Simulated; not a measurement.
# ZrF2Cl2 (ZrCl2F2): a spread of methods and bases

Aim: run ZrF2Cl2 (ZrCl2F2) under a spread of inputs, and see what each costs and gives.

Method: the settings change from run to run; program: unnamed code, Gaussian basis.

## Step 1: The molecule

An earlier r2SCAN-D4/def2-SVP relaxation fixed the geometry. Zr takes a core potential in def2 sets; no spin-orbit term is included.

5 atoms, charge 0, spin multiplicity 1.

Atoms are counted from 1 here; the program's logs count them from 0.

Bond lengths: Zr1–F2 1.890 Å, Zr1–F3 1.890 Å, Zr1–Cl4 2.343 Å, Zr1–Cl5 2.343 Å. Angles: F2–Zr1–F3 108.3°, F2–Zr1–Cl4 109.5°, F2–Zr1–Cl5 109.5°, F3–Zr1–Cl4 109.5°, F3–Zr1–Cl5 109.5°, Cl4–Zr1–Cl5 110.7°.

Coordinates:

```xyz
5

Zr    0.07363   -0.00009    0.05154
F     0.10256   -0.01516    1.94098
F     1.85879    0.01261   -0.56823
Cl   -1.02583    1.92836   -0.69665
Cl   -1.00915   -1.92571   -0.72764
```

## Step 2: BHLYP/def2-mTZVP

Options: charge +1, multiplicity 2, restricted open-shell orbitals, coordinates scaled by 1.05, density fitting with def2-universal-jkfit, a grid of angular degree 23, D3(BJ) with three-body dispersion.

Input file in.yaml:

```yaml
crystal:
  periodic: [false, false, false]
  atoms:
    - {symbol: Zr, position_ang: [0.077308, -0.000095, 0.054114]}
    - {symbol: F, position_ang: [0.107691, -0.015919, 2.038031]}
    - {symbol: F, position_ang: [1.951726, 0.013243, -0.596642]}
    - {symbol: Cl, position_ang: [-1.077122, 2.024774, -0.731486]}
    - {symbol: Cl, position_ang: [-1.059603, -2.021992, -0.764017]}
basis:
  gaussian: {orbitals: def2-mTZVP, fitting: {mean_field: def2-universal-jkfit}, final_grid: {core_spheres: 8, valence_spheres: 7, degree: 23}}
total_charge: 1
magnetization: {spin_polarized: false, initial_magnetization: 1}
hamiltonian: {xc: {name: BHLYP}, dispersion: d3bjatm}
output: {forces: true}
```

The run is started by

```
$ dft run in.yaml --threads 4 --pin off --events-out ev --progress --plain --max-ram 3916MiB
```

Log:

```text
Functional definition: BHLYP
  name "BHLYP"
  cite "Becke, J. Chem. Phys. 98, 1372 (1993) doi:10.1063/1.464304"
  cite "Becke, Phys. Rev. A 38, 3098 (1988) doi:10.1103/PhysRevA.38.3098"
  cite "Lee, Yang & Parr, Phys. Rev. B 37, 785 (1988) doi:10.1103/PhysRevB.37.785"
  parameter a = 0.5
  exchange = (1 - a)*b88_x + a*exact_x
  correlation = lyp_c
665 factors; integrals over basis functions are off by at most 1.6e0 eV
mean field evaluation 1: about -31742.0484 eV, gradient 8.5e1 eV
mean field evaluation 2: about -31742.0470 eV, gradient 8.5e1 eV
mean field evaluation 4: about -31753.1836 eV, gradient 1.7e1 eV
mean field evaluation 8: about -31753.7438 eV, gradient 1.0e-1 eV
mean field evaluation 16: about -31753.7439 eV, gradient 9.6e-4 eV
mean field evaluation 32: about -31753.7439 eV, gradient 4.6e-9 eV
mean field evaluation 64: about -31753.5897 eV, gradient 2.3e0 eV
mean field evaluation 96: about -31753.7365 eV, gradient 1.2e0 eV
mean field -31753.74391906 eV, -1166.9285655647 hartree, gradient 2.1e-8 eV, S^2 0.750000; 7 other end points of the search recorded, 0 dependent functions left out
the calculation of the forces begins
reference -31753.74414884 eV, -1166.9285740089 hartree; 32, 31 occupied and 83, 84 virtual orbitals, 665 factors
Total energy: -31753.98030792 eV, -1166.9372526953 hartree
Atom 0 at     0.077308    -0.000095     0.054114 Å, force     3.292287    -0.001884     2.304243 eV/Å
Atom 1 at     0.107691    -0.015919     2.038031 Å, force    -0.177822     0.026989    -3.464650 eV/Å
Atom 2 at     1.951726     0.013243    -0.596642 Å, force    -3.316158    -0.022641     1.019252 eV/Å
Atom 3 at    -1.077122     2.024774    -0.731486 Å, force     0.104305    -0.667577     0.065622 eV/Å
Atom 4 at    -1.059603    -2.021992    -0.764017 Å, force     0.097389     0.665113     0.075533 eV/Å
Dipole moment:    -0.606360     0.000164    -0.424390 e Å
```

It took 12 s on 4 threads of Arm Neoverse V1, shared host.

Largest force 4.019 eV/Å.

## Step 3: wB97/def2-SVPD

This run has the search for lower states set to off.

Input file in.yaml:

```yaml
crystal:
  periodic: [false, false, false]
  atoms:
    - {symbol: Zr, position_ang: [0.073627, -0.000090, 0.051537]}
    - {symbol: F, position_ang: [0.102563, -0.015161, 1.940982]}
    - {symbol: F, position_ang: [1.858786, 0.012612, -0.568230]}
    - {symbol: Cl, position_ang: [-1.025831, 1.928356, -0.696653]}
    - {symbol: Cl, position_ang: [-1.009146, -1.925707, -0.727635]}
basis:
  gaussian: {orbitals: def2-SVPD}
hamiltonian: {xc: {name: wB97}}
scf: {lower_state_search: off}
output: {forces: true}
```

Launched as before.

Log, shortened:

```text
Functional definition: wB97
  name "wB97"
  cite "Chai & Head-Gordon, J. Chem. Phys. 128, 084106 (2008) doi:10.1063/1.2834918"
  cite "Becke, J. Chem. Phys. 107, 8554 (1997) doi:10.1063/1.475007"
[...]
  # The coefficients of nought are those of the uniform gas.
[...]
      + integral(e_c_pw_opposite_spin*poly(b97_u_opposite, 1, cos1, cos2, cos3, cos4))
[...]
1200 factors; their error is unknown
485 factors; integrals over basis functions are off by at most 3.1e-5 eV
[...]
mean field -31756.23123826 eV, -1167.0199728594 hartree, gradient 2.5e-6 eV, S^2 0.000000; 0 other end points of the search recorded, 0 dependent functions left out
[...]
reference -31756.23122218 eV, -1167.0199722683 hartree; 32, 32 occupied and 102, 102 virtual orbitals, 1200 factors
Total energy: -31756.23122218 eV, -1167.0199722683 hartree
Atom 0 at     0.073627    -0.000090     0.051537 Å, force    -0.273970     0.000308    -0.191779 eV/Å
Atom 1 at     0.102563    -0.015161     1.940982 Å, force     0.011286    -0.001885     0.241627 eV/Å
Atom 2 at     1.858786     0.012612    -0.568230 Å, force     0.230891     0.001589    -0.072120 eV/Å
Atom 3 at    -1.025831     1.928356    -0.696653 Å, force     0.015962    -0.015875     0.011005 eV/Å
Atom 4 at    -1.009146    -1.925707    -0.727635 Å, force     0.015832     0.015863     0.011266 eV/Å
Dipole moment:     0.041799    -0.000046     0.029263 e Å
Checks for a lower state left out: stability, starts, cluster_reference, orbital_swaps, neighbouring_geometries, increment
```

Wall time 2.9 s (4 threads of Arm Neoverse V1, shared host).

Largest force 0.334 eV/Å, dipole 0.25 D.

## Step 4: B97M-V/def2-TZVP

in.yaml: that of step 3 with these lines changed.

```diff
@@ -9,5 +9,3 @@
 basis:
-  gaussian: {orbitals: def2-SVPD}
-hamiltonian: {xc: {name: wB97}}
-scf: {lower_state_search: off}
-output: {forces: true}
+  gaussian: {orbitals: def2-TZVP}
+hamiltonian: {xc: {name: B97M-V}}
```

The command is unchanged.

Log, shortened:

```text
Functional definition: B97M-V
  name "B97M-V"
  cite "Mardirossian & Head-Gordon, J. Chem. Phys. 142, 074111 (2015) doi:10.1063/1.4907719"
  cite "Becke, J. Chem. Phys. 107, 8554 (1997) doi:10.1063/1.475007"
  cite "Vydrov & Van Voorhis, J. Chem. Phys. 133, 244103 (2010) doi:10.1063/1.3521275"
  # Of w^i u^j: cxij and so on, Table III.
[...]
  gx(w, u) = cx00 + cx01*u + cx02*u^2 + (cx10 + cx11*u)*w
  gss(w, u) = css00 + css02*u^2 + css10*w + (css32*w^3 + css42*w^4)*u^2
  gos(w, u) = cos00 + cos01*u + cos03*u^3 + cos10*w + cos32*w^3*u^2
[...]
      + integral(e_c_pw_mod_opposite_spin*gos(b97_w_opposite, b97_u_opposite)) + vv10(b, c)
1145 factors; their error is unknown
[...]
mean field -31763.96963667 eV, -1167.3043537556 hartree, gradient 1.4e-5 eV, S^2 0.000000; 0 other end points of the search recorded, 0 dependent functions left out
reference -31763.96973766 eV, -1167.3043574670 hartree; 32, 32 occupied and 144, 144 virtual orbitals, 1145 factors
Total energy: -31763.96973766 eV, -1167.3043574670 hartree
```

It took 6 s on 4 threads of Arm Neoverse V1, shared host.

## Step 5: The runs in one table

```
           level  charge  multiplicity  geometry  functions  energy (eV)   time
BHLYP/def2-mTZVP       1             2    scaled        115   -31753.980   12 s
  wB97/def2-SVPD       0             1   relaxed        134   -31756.231  2.9 s
B97M-V/def2-TZVP       0             1   relaxed        176   -31763.970    6 s
```

## Step 6: Summary of results

| quantity | value |
| --- | --- |
| runs | 3 |
| quickest | wB97/def2-SVPD, 2.9 s |
| slowest | BHLYP/def2-mTZVP, 12 s |
| spread of total energies, same state and geometry | 7.7 eV |

What this shows: Run time spans a factor of 4, from wB97/def2-SVPD to BHLYP/def2-mTZVP. The jobs differ in tasks and options as well as level. Total energies at one charge and spin differ by 8 eV between levels, so only differences within one level mean anything. At the r2SCAN-D4/def2-SVP geometry and in the same state, the sound runs without point charges leave forces up to 0.33 eV/Å (wB97/def2-SVPD).
